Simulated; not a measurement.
**CH6BFOSi: one molecule under many settings**

How do the results and run time of CH6BFOSi respond when the settings are drawn wide?

Computed with an electronic-structure code, Gaussian basis. Level: the settings change from run to run.

## Step 1: The geometry

The structure was relaxed beforehand with PBE0-D4 in a triple-zeta def2 set.

SMILES `CB(F)O[SiH3]`, 11 atoms, charge 0, spin multiplicity 1.

Atoms are counted from 1 here; the program's logs count them from 0.

Bond lengths: C1–B2 1.559 Å, C1–H6 1.094 Å, C1–H7 1.094 Å, C1–H8 1.089 Å, B2–F3 1.342 Å, B2–O4 1.351 Å, O4–Si5 1.659 Å, Si5–H9 1.484 Å, Si5–H10 1.481 Å, Si5–H11 1.484 Å. Angles: B2–C1–H6 110.2°, B2–C1–H7 110.2°, B2–C1–H8 112.7°, H6–C1–H7 106.0°, H6–C1–H8 108.8°, H7–C1–H8 108.8°, C1–B2–F3 119.1°, C1–B2–O4 123.2°, F3–B2–O4 117.6°, B2–O4–Si5 131.9°, O4–Si5–H9 110.2°, O4–Si5–H10 106.4°, O4–Si5–H11 110.2°, H9–Si5–H10 110.0°, H9–Si5–H11 109.9°, H10–Si5–H11 110.0°.

## Step 2: RPBE/cc-pVTZ-DK

File in.yaml:

```yaml
crystal:
  periodic: [false, false, false]
  atoms:
    - {symbol: C, position_ang: [-1.618286, -0.243072, 1.266318]}
    - {symbol: B, position_ang: [-0.210507, 0.018695, 0.649027]}
    - {symbol: F, position_ang: [0.806490, 0.353134, 1.459044]}
    - {symbol: O, position_ang: [0.046964, -0.073729, -0.674151]}
    - {symbol: Si, position_ang: [1.437380, 0.154056, -1.549760]}
    - {symbol: H, position_ang: [-1.960922, 0.639765, 1.814552]}
    - {symbol: H, position_ang: [-1.563616, -1.051576, 2.001734]}
    - {symbol: H, position_ang: [-2.364700, -0.501780, 0.516300]}
    - {symbol: H, position_ang: [1.923228, 1.546435, -1.387951]}
    - {symbol: H, position_ang: [1.085346, -0.098523, -2.965655]}
    - {symbol: H, position_ang: [2.484023, -0.800404, -1.108758]}
basis:
  gaussian: {orbitals: cc-pVTZ-DK}
hamiltonian: {xc: {name: RPBE}}
output: {forces: true}
```

Run with:

```sh
$ dft run in.yaml --threads 4 --pin off --events-out ev --progress --plain --max-ram 10444MiB
```

What it wrote, shortened:

```text
Functional definition: RPBE
  name "RPBE"
  cite "Hammer, Hansen & Nørskov, Phys. Rev. B 59, 7413 (1999) doi:10.1103/PhysRevB.59.7413"
  cite "Perdew, Burke & Ernzerhof, Phys. Rev. Lett. 77, 3865 (1996) doi:10.1103/PhysRevLett.77.3865"
[...]
1320 factors; their error is unknown
[...]
mean field -14479.43752558 eV, -532.1095145497 hartree, gradient 2.0e-5 eV, S^2 0.000000; 0 other end points of the search recorded, 0 dependent functions left out
[...]
reference -14479.43757110 eV, -532.1095162226 hartree; 24, 24 occupied and 214, 214 virtual orbitals, 1320 factors
Total energy: -14479.43757110 eV, -532.1095162226 hartree
Relativity: scalar
Atom 0 at    -1.618286    -0.243072     1.266318 Å, force    -0.136480    -0.031097     0.010163 eV/Å
Atom 1 at    -0.210507     0.018695     0.649027 Å, force    -0.308620    -0.052383     0.172494 eV/Å
Atom 2 at     0.806490     0.353134     1.459044 Å, force     0.625774     0.215429     0.582373 eV/Å
Atom 3 at     0.046964    -0.073729    -0.674151 Å, force    -0.680115    -0.205172    -0.380619 eV/Å
Atom 4 at     1.437380     0.154056    -1.549760 Å, force     0.563016     0.092194    -0.352635 eV/Å
Atom 5 at    -1.960922     0.639765     1.814552 Å, force    -0.104180     0.191328     0.134410 eV/Å
Atom 6 at    -1.563616    -1.051576     2.001734 Å, force    -0.015766    -0.185088     0.176186 eV/Å
Atom 7 at    -2.364700    -0.501780     0.516300 Å, force    -0.202762    -0.064413    -0.150428 eV/Å
Atom 8 at     1.923228     1.546435    -1.387951 Å, force     0.107040     0.242799     0.005233 eV/Å
Atom 9 at     1.085346    -0.098523    -2.965655 Å, force    -0.051643    -0.042001    -0.250350 eV/Å
Atom 10 at     2.484023    -0.800404    -1.108758 Å, force     0.203737    -0.161595     0.053175 eV/Å
Dipole moment:    -0.084693    -0.029468    -0.079930 e Å
```

It took 2.4 s on 4 threads of Arm Neoverse V1, shared host; peak memory 0.29 GiB.

Largest force 0.882 eV/Å, dipole 0.58 D.

## Step 3: wB97X-V/aug-pcseg-2

Set apart from the defaults: coordinates scaled by 0.92, finite nuclei, relativity set to none.

File in.yaml:

```yaml
crystal:
  periodic: [false, false, false]
  atoms:
    - {symbol: C, position_ang: [-1.488823, -0.223626, 1.165012]}
    - {symbol: B, position_ang: [-0.193666, 0.017199, 0.597105]}
    - {symbol: F, position_ang: [0.741971, 0.324883, 1.342320]}
    - {symbol: O, position_ang: [0.043207, -0.067831, -0.620219]}
    - {symbol: Si, position_ang: [1.322390, 0.141731, -1.425779]}
    - {symbol: H, position_ang: [-1.804048, 0.588584, 1.669387]}
    - {symbol: H, position_ang: [-1.438527, -0.967450, 1.841595]}
    - {symbol: H, position_ang: [-2.175524, -0.461637, 0.474996]}
    - {symbol: H, position_ang: [1.769370, 1.422720, -1.276915]}
    - {symbol: H, position_ang: [0.998518, -0.090641, -2.728402]}
    - {symbol: H, position_ang: [2.285302, -0.736372, -1.020058]}
basis:
  gaussian: {orbitals: aug-pcseg-2, nuclear_model: gaussian}
hamiltonian: {xc: {name: wB97X-V}, pseudopotentials: {relativity: none}}
```

Launched as before.

What it wrote, shortened:

```text
Functional definition: wB97X-V
  name "wB97X-V"
  cite "Mardirossian & Head-Gordon, Phys. Chem. Chem. Phys. 16, 9904 (2014) doi:10.1039/C3CP54374A"
  cite "Becke, J. Chem. Phys. 107, 8554 (1997) doi:10.1063/1.475007"
  cite "Vydrov & Van Voorhis, J. Chem. Phys. 133, 244103 (2010) doi:10.1063/1.3521275"
[...]
      + integral(e_c_pw_opposite_spin*poly(b97_u_opposite, cos0, cos1)) + vv10(b, c)
1501 factors; their error is unknown
682 factors; integrals over basis functions are off by at most 2.7e-5 eV
[...]
mean field -14454.49616661 eV, -531.1929365134 hartree, gradient 3.8e-5 eV, S^2 0.000000; 0 other end points of the search recorded, 0 dependent functions left out
reference -14454.49616349 eV, -531.1929363987 hartree; 24, 24 occupied and 348, 348 virtual orbitals, 1501 factors
Total energy: -14454.49616349 eV, -531.1929363987 hartree
```

Run time: 18 s. Hardware: 4 threads of Arm Neoverse V1, shared host; peak memory 1.5 GiB.

## Step 4: SVWN5/6-31G*

Options: charge -1, multiplicity 2, atoms shaken by 0.08 Å, high accuracy.

File in.yaml:

```yaml
crystal:
  periodic: [false, false, false]
  atoms:
    - {symbol: C, position_ang: [-1.600265, -0.302635, 1.208366]}
    - {symbol: B, position_ang: [-0.077474, -0.001602, 0.701280]}
    - {symbol: F, position_ang: [0.822749, 0.416194, 1.559123]}
    - {symbol: O, position_ang: [-0.150393, -0.075316, -0.702951]}
    - {symbol: Si, position_ang: [1.484232, -0.027864, -1.515762]}
    - {symbol: H, position_ang: [-1.921010, 0.542589, 1.752368]}
    - {symbol: H, position_ang: [-1.600734, -0.964692, 2.077547]}
    - {symbol: H, position_ang: [-2.370422, -0.651320, 0.476882]}
    - {symbol: H, position_ang: [1.933515, 1.607835, -1.393691]}
    - {symbol: H, position_ang: [1.094934, -0.308605, -2.944187]}
    - {symbol: H, position_ang: [2.712683, -0.624577, -1.200163]}
basis:
  gaussian: {orbitals: "6-31G*"}
total_charge: -1
magnetization: {spin_polarized: true, initial_magnetization: 1}
hamiltonian: {xc: {name: SVWN5}}
accuracy: high
output: {forces: true}
```

Launched as before.

What it wrote, shortened:

```text
Functional definition: SVWN5
  name "SVWN5"
  cite "Dirac, Proc. Camb. Phil. Soc. 26, 376 (1930) doi:10.1017/S0305004100016108"
  cite "Slater, Phys. Rev. 81, 385 (1951) doi:10.1103/PhysRev.81.385"
  cite "Vosko, Wilk & Nusair, Can. J. Phys. 58, 1200 (1980) doi:10.1139/p80-159"
[...]
2088 factors; integrals over basis functions are off by at most 3.6e-9 eV
[...]
mean field -14371.54641226 eV, -528.1445892665 hartree, gradient 4.4e-8 eV, S^2 0.750974; 1 other end points of the search recorded, 0 dependent functions left out
[...]
reference -14371.54641583 eV, -528.1445893977 hartree; 25, 24 occupied and 66, 67 virtual orbitals, 2088 factors
Total energy: -14371.54641583 eV, -528.1445893977 hartree
Atom 0 at    -1.600265    -0.302635     1.208366 Å, force     1.330384    -1.080197     0.286133 eV/Å
Atom 1 at    -0.077474    -0.001602     0.701280 Å, force    -3.950308    -0.671883    -3.721180 eV/Å
Atom 2 at     0.822749     0.416194     1.559123 Å, force     0.978650     0.125067     0.471493 eV/Å
Atom 3 at    -0.150393    -0.075316    -0.702951 Å, force     1.628684     0.606031     1.875363 eV/Å
Atom 4 at     1.484232    -0.027864    -1.515762 Å, force    -1.627080     2.573673     0.272492 eV/Å
Atom 5 at    -1.921010     0.542589     1.752368 Å, force    -0.941902     2.057410     0.455828 eV/Å
Atom 6 at    -1.600734    -0.964692     2.077547 Å, force     0.049991    -1.064686     0.315305 eV/Å
Atom 7 at    -2.370422    -0.651320     0.476882 Å, force     0.687495     0.321915     0.189192 eV/Å
Atom 8 at     1.933515     1.607835    -1.393691 Å, force    -0.658859    -1.721018    -0.126218 eV/Å
Atom 9 at     1.094934    -0.308605    -2.944187 Å, force     0.093896    -0.104855     0.001038 eV/Å
Atom 10 at     2.712683    -0.624577    -1.200163 Å, force     2.409049    -1.041459    -0.019445 eV/Å
Dipole moment:    -0.626176    -0.041798     0.921855 e Å
```

It took 3.1 s on 4 threads of Arm Neoverse V1, shared host; peak memory 0.28 GiB.

Largest force 5.468 eV/Å, ⟨S²⟩ 0.751.

## Step 5: BLYP/aug-cc-pVDZ

Set apart from the defaults: high accuracy.

File in.yaml:

```yaml
crystal:
  periodic: [false, false, false]
  atoms:
    - {symbol: C, position_ang: [-1.618286, -0.243072, 1.266318]}
    - {symbol: B, position_ang: [-0.210507, 0.018695, 0.649027]}
    - {symbol: F, position_ang: [0.806490, 0.353134, 1.459044]}
    - {symbol: O, position_ang: [0.046964, -0.073729, -0.674151]}
    - {symbol: Si, position_ang: [1.437380, 0.154056, -1.549760]}
    - {symbol: H, position_ang: [-1.960922, 0.639765, 1.814552]}
    - {symbol: H, position_ang: [-1.563616, -1.051576, 2.001734]}
    - {symbol: H, position_ang: [-2.364700, -0.501780, 0.516300]}
    - {symbol: H, position_ang: [1.923228, 1.546435, -1.387951]}
    - {symbol: H, position_ang: [1.085346, -0.098523, -2.965655]}
    - {symbol: H, position_ang: [2.484023, -0.800404, -1.108758]}
basis:
  gaussian: {orbitals: aug-cc-pVDZ}
hamiltonian: {xc: {name: BLYP}}
accuracy: high
```

Same command.

What it wrote:

```text
Functional definition: BLYP
  name "BLYP"
  cite "Becke, Phys. Rev. A 38, 3098 (1988) doi:10.1103/PhysRevA.38.3098"
  cite "Lee, Yang & Parr, Phys. Rev. B 37, 785 (1988) doi:10.1103/PhysRevB.37.785"
  parameter beta = 0.0042
  parameter a = 0.04918
  parameter b = 0.132
  parameter c = 0.2533
  parameter d = 0.349
  exchange = b88_x(beta = beta)
  correlation = lyp_c(a = a, b = b, c = c, d = d)
3463 factors; integrals over basis functions are off by at most 3.7e-9 eV
mean field evaluation 1: about -14439.7953 eV, gradient 8.7e1 eV
mean field evaluation 2: about -14395.9198 eV, gradient 1.6e2 eV
mean field evaluation 4: about -14454.9983 eV, gradient 1.4e1 eV
mean field evaluation 8: about -14455.3823 eV, gradient 3.7e-1 eV
mean field evaluation 16: about -14455.3804 eV, gradient 1.8e-5 eV
mean field -14455.38037921 eV, -531.2254307273 hartree, gradient 9.7e-8 eV, S^2 0.000000; 0 other end points of the search recorded, 0 dependent functions left out
reference -14455.38046154 eV, -531.2254337527 hartree; 24, 24 occupied and 149, 149 virtual orbitals, 3463 factors
Total energy: -14455.38046154 eV, -531.2254337527 hartree
```

Wall time 8 s (4 threads of Arm Neoverse V1, shared host); peak memory 0.82 GiB.

## Step 6: wB97X-V/6-31++G**

Edit in.yaml of step 5 so:

```diff
@@ -15,4 +15,3 @@
 basis:
-  gaussian: {orbitals: aug-cc-pVDZ}
-hamiltonian: {xc: {name: BLYP}}
-accuracy: high
+  gaussian: {orbitals: "6-31++G**"}
+hamiltonian: {xc: {name: wB97X-V}}
```

Same command.

What it wrote, shortened:

```text
Functional definition: wB97X-V
  name "wB97X-V"
  cite "Mardirossian & Head-Gordon, Phys. Chem. Chem. Phys. 16, 9904 (2014) doi:10.1039/C3CP54374A"
  cite "Becke, J. Chem. Phys. 107, 8554 (1997) doi:10.1063/1.475007"
  cite "Vydrov & Van Voorhis, J. Chem. Phys. 133, 244103 (2010) doi:10.1063/1.3521275"
[...]
      + integral(e_c_pw_opposite_spin*poly(b97_u_opposite, cos0, cos1)) + vv10(b, c)
1284 factors; their error is unknown
341 factors; integrals over basis functions are off by at most 2.2e-5 eV
[...]
mean field -14453.52914082 eV, -531.1573989712 hartree, gradient 5.7e-5 eV, S^2 0.000000; 0 other end points of the search recorded, 0 dependent functions left out
reference -14453.52913621 eV, -531.1573988017 hartree; 24, 24 occupied and 111, 111 virtual orbitals, 1284 factors
Total energy: -14453.52913621 eV, -531.1573988017 hartree
```

It took 5.5 s on 4 threads of Arm Neoverse V1, shared host; peak memory 0.35 GiB.

## Step 7: PBE/cc-pVDZ

This run has atoms shaken by 0.15 Å.

File in.yaml:

```yaml
crystal:
  periodic: [false, false, false]
  atoms:
    - {symbol: C, position_ang: [-1.729789, -0.386901, 1.380844]}
    - {symbol: B, position_ang: [-0.279925, 0.207777, 0.600400]}
    - {symbol: F, position_ang: [0.871910, 0.297133, 1.485350]}
    - {symbol: O, position_ang: [-0.053184, -0.154811, -0.641667]}
    - {symbol: Si, position_ang: [1.409192, 0.223802, -1.676456]}
    - {symbol: H, position_ang: [-1.981773, 0.894805, 1.961674]}
    - {symbol: H, position_ang: [-1.740943, -1.075034, 2.106180]}
    - {symbol: H, position_ang: [-2.551079, -0.718153, 0.331606]}
    - {symbol: H, position_ang: [2.083957, 1.619284, -1.460044]}
    - {symbol: H, position_ang: [1.391349, -0.030455, -2.896354]}
    - {symbol: H, position_ang: [2.373907, -0.835746, -1.008369]}
basis:
  gaussian: {orbitals: cc-pVDZ}
hamiltonian: {xc: {name: PBE}}
```

Launched as before.

What it wrote:

```text
Functional definition: PBE
  name "PBE"
  cite "Perdew, Burke & Ernzerhof, Phys. Rev. Lett. 77, 3865 (1996) doi:10.1103/PhysRevLett.77.3865"
  parent pbe
  parameter kappa = 0.804
  parameter beta = 0.06672455060314922
  exchange = pbe_x(kappa = kappa, mu = beta*pi^2/3)
  correlation = pbe_c(beta = beta)
1191 factors; their error is unknown
mean field evaluation 1: about -14430.5137 eV, gradient 6.9e1 eV
mean field evaluation 2: about -14394.2208 eV, gradient 1.4e2 eV
mean field evaluation 4: about -14440.3364 eV, gradient 1.4e1 eV
mean field evaluation 8: about -14440.7884 eV, gradient 3.2e-1 eV
mean field evaluation 16: about -14440.7346 eV, gradient 2.5e-4 eV
mean field -14440.73463822 eV, -530.6872096732 hartree, gradient 5.6e-5 eV, S^2 0.000000; 0 other end points of the search recorded, 0 dependent functions left out
reference -14440.73467814 eV, -530.6872111402 hartree; 24, 24 occupied and 80, 80 virtual orbitals, 1191 factors
Total energy: -14440.73467814 eV, -530.6872111402 hartree
```

Run time: 0.9 s. Hardware: 4 threads of Arm Neoverse V1, shared host.

## Step 8: PBE/cc-pVTZ-DK

This run has charge +1, multiplicity 2, restricted open-shell orbitals, D3(BJ) dispersion.

File in.yaml:

```yaml
crystal:
  periodic: [false, false, false]
  atoms:
    - {symbol: C, position_ang: [-1.618286, -0.243072, 1.266318]}
    - {symbol: B, position_ang: [-0.210507, 0.018695, 0.649027]}
    - {symbol: F, position_ang: [0.806490, 0.353134, 1.459044]}
    - {symbol: O, position_ang: [0.046964, -0.073729, -0.674151]}
    - {symbol: Si, position_ang: [1.437380, 0.154056, -1.549760]}
    - {symbol: H, position_ang: [-1.960922, 0.639765, 1.814552]}
    - {symbol: H, position_ang: [-1.563616, -1.051576, 2.001734]}
    - {symbol: H, position_ang: [-2.364700, -0.501780, 0.516300]}
    - {symbol: H, position_ang: [1.923228, 1.546435, -1.387951]}
    - {symbol: H, position_ang: [1.085346, -0.098523, -2.965655]}
    - {symbol: H, position_ang: [2.484023, -0.800404, -1.108758]}
basis:
  gaussian: {orbitals: cc-pVTZ-DK}
total_charge: 1
magnetization: {spin_polarized: false, initial_magnetization: 1}
hamiltonian: {xc: {name: PBE}, dispersion: d3bj}
output: {forces: true}
```

Same command.

What it wrote, shortened:

```text
Functional definition: PBE
  name "PBE"
  cite "Perdew, Burke & Ernzerhof, Phys. Rev. Lett. 77, 3865 (1996) doi:10.1103/PhysRevLett.77.3865"
  parent pbe
[...]
1320 factors; their error is unknown
[...]
mean field -14458.19035762 eV, -531.3286955290 hartree, gradient 2.0e-5 eV, S^2 0.750000; 8 other end points of the search recorded, 0 dependent functions left out
[...]
reference -14458.19040328 eV, -531.3286972073 hartree; 24, 23 occupied and 214, 215 virtual orbitals, 1320 factors
Total energy: -14458.37740282 eV, -531.3355693134 hartree
Relativity: scalar
Atom 0 at    -1.618286    -0.243072     1.266318 Å, force    -1.611697    -0.342873     0.333947 eV/Å
Atom 1 at    -0.210507     0.018695     0.649027 Å, force     0.909344     0.221186     0.062511 eV/Å
Atom 2 at     0.806490     0.353134     1.459044 Å, force    -0.302999    -0.077981    -0.059682 eV/Å
Atom 3 at     0.046964    -0.073729    -0.674151 Å, force    -0.120346     0.065641     0.804305 eV/Å
Atom 4 at     1.437380     0.154056    -1.549760 Å, force     0.712394     0.165113    -0.093578 eV/Å
Atom 5 at    -1.960922     0.639765     1.814552 Å, force     0.281550     0.501607    -0.002747 eV/Å
Atom 6 at    -1.563616    -1.051576     2.001734 Å, force     0.472604    -0.314923     0.088026 eV/Å
Atom 7 at    -2.364700    -0.501780     0.516300 Å, force    -0.001921    -0.037782    -0.336435 eV/Å
Atom 8 at     1.923228     1.546435    -1.387951 Å, force    -0.282087     0.541278    -0.090798 eV/Å
Atom 9 at     1.085346    -0.098523    -2.965655 Å, force    -0.051960    -0.102919    -0.753268 eV/Å
Atom 10 at     2.484023    -0.800404    -1.108758 Å, force    -0.004881    -0.618346     0.047720 eV/Å
Dipole moment:    -0.065301    -0.068995    -0.456061 e Å
```

Run time: 16 s. Hardware: 4 threads of Arm Neoverse V1, shared host; peak memory 0.73 GiB.

Largest force 1.681 eV/Å.

## Step 9: wB97/cc-pVTZ

Options: density fitting with def2-universal-jkfit.

Edit in.yaml of step 8 so:

```diff
@@ -15,6 +15,3 @@
 basis:
-  gaussian: {orbitals: cc-pVTZ-DK}
-total_charge: 1
-magnetization: {spin_polarized: false, initial_magnetization: 1}
-hamiltonian: {xc: {name: PBE}, dispersion: d3bj}
-output: {forces: true}
+  gaussian: {orbitals: cc-pVTZ, fitting: {mean_field: def2-universal-jkfit}}
+hamiltonian: {xc: {name: wB97}}
```

Same command.

What it wrote, shortened:

```text
Functional definition: wB97
  name "wB97"
  cite "Chai & Head-Gordon, J. Chem. Phys. 128, 084106 (2008) doi:10.1063/1.2834918"
  cite "Becke, J. Chem. Phys. 107, 8554 (1997) doi:10.1063/1.475007"
[...]
  # The coefficients of nought are those of the uniform gas.
[...]
      + integral(e_c_pw_opposite_spin*poly(b97_u_opposite, 1, cos1, cos2, cos3, cos4))
540 factors; integrals over basis functions are off by at most 1.1e0 eV
540 factors; integrals over basis functions are off by at most 1.3e-4 eV
[...]
mean field -14458.42548283 eV, -531.3373362213 hartree, gradient 2.7e-5 eV, S^2 0.000000; 0 other end points of the search recorded, 0 dependent functions left out
reference -14458.42547079 eV, -531.3373357789 hartree; 24, 24 occupied and 214, 214 virtual orbitals, 540 factors
Total energy: -14458.42547079 eV, -531.3373357789 hartree
```

Wall time 4.4 s (4 threads of Arm Neoverse V1, shared host); peak memory 0.52 GiB.

## Step 10: B97/cc-pVTZ-DK

Options: multiplicity 3, restricted open-shell orbitals.

Edit in.yaml of step 9 so:

```diff
@@ -15,3 +15,4 @@
 basis:
-  gaussian: {orbitals: cc-pVTZ, fitting: {mean_field: def2-universal-jkfit}}
-hamiltonian: {xc: {name: wB97}}
+  gaussian: {orbitals: cc-pVTZ-DK}
+magnetization: {spin_polarized: false, initial_magnetization: 2}
+hamiltonian: {xc: {name: B97}}
```

Same command.

What it wrote, shortened:

```text
Functional definition: B97
  name "B97"
  cite "Becke, J. Chem. Phys. 107, 8554 (1997) doi:10.1063/1.475007"
[...]
      + integral(e_c_pw_opposite_spin*poly(b97_u_opposite, cos0, cos1, cos2))
1336 factors; their error is unknown
[...]
mean field -14469.83053791 eV, -531.7564642648 hartree, gradient 9.5e-6 eV, S^2 2.000000; 10 other end points of the search recorded, 0 dependent functions left out
reference -14469.83057563 eV, -531.7564656509 hartree; 25, 23 occupied and 213, 215 virtual orbitals, 1336 factors
Total energy: -14469.83057563 eV, -531.7564656509 hartree
Relativity: scalar
```

Run time: 78 s. Hardware: 4 threads of Arm Neoverse V1, shared host; peak memory 1.3 GiB.

## Step 11: The runs in one table

```tsv
level	charge	multiplicity	geometry	functions	energy (eV)	time
RPBE/cc-pVTZ-DK	0	1	relaxed	238	-14479.438	2.4 s
wB97X-V/aug-pcseg-2	0	1	scaled	372	-14454.496	18 s
SVWN5/6-31G*	-1	2	shaken	91	-14371.546	3.1 s
BLYP/aug-cc-pVDZ	0	1	relaxed	173	-14455.380	8 s
wB97X-V/6-31++G**	0	1	relaxed	135	-14453.529	5.5 s
PBE/cc-pVDZ	0	1	shaken	104	-14440.735	0.9 s
PBE/cc-pVTZ-DK	1	2	relaxed	238	-14458.377	16 s
wB97/cc-pVTZ	0	1	relaxed	238	-14458.425	4.4 s
B97/cc-pVTZ-DK	0	3	relaxed	238	-14469.831	78 s
```

## Step 12: Outcome

| quantity | value |
| --- | --- |
| runs | 9 |
| quickest | PBE/cc-pVDZ, 0.9 s |
| slowest | B97/cc-pVTZ-DK, 78 s |
| spread of total energies, same state and geometry | 25.9 eV |

What this shows: Run time spans a factor of 87, from PBE/cc-pVDZ to B97/cc-pVTZ-DK. The jobs differ in tasks and options as well as level. The totals spread over 26 eV; they can't be compared across methods or bases. Some of these runs are scalar-relativistic and others not, which shifts the totals of all-electron atoms past neon by several eV an atom and more; core potentials, where a basis has them, take the core out of the total altogether. At the PBE0-D4/def2-TZVP geometry and in the same state, the sound runs without point charges leave forces up to 0.88 eV/Å (RPBE/cc-pVTZ-DK).
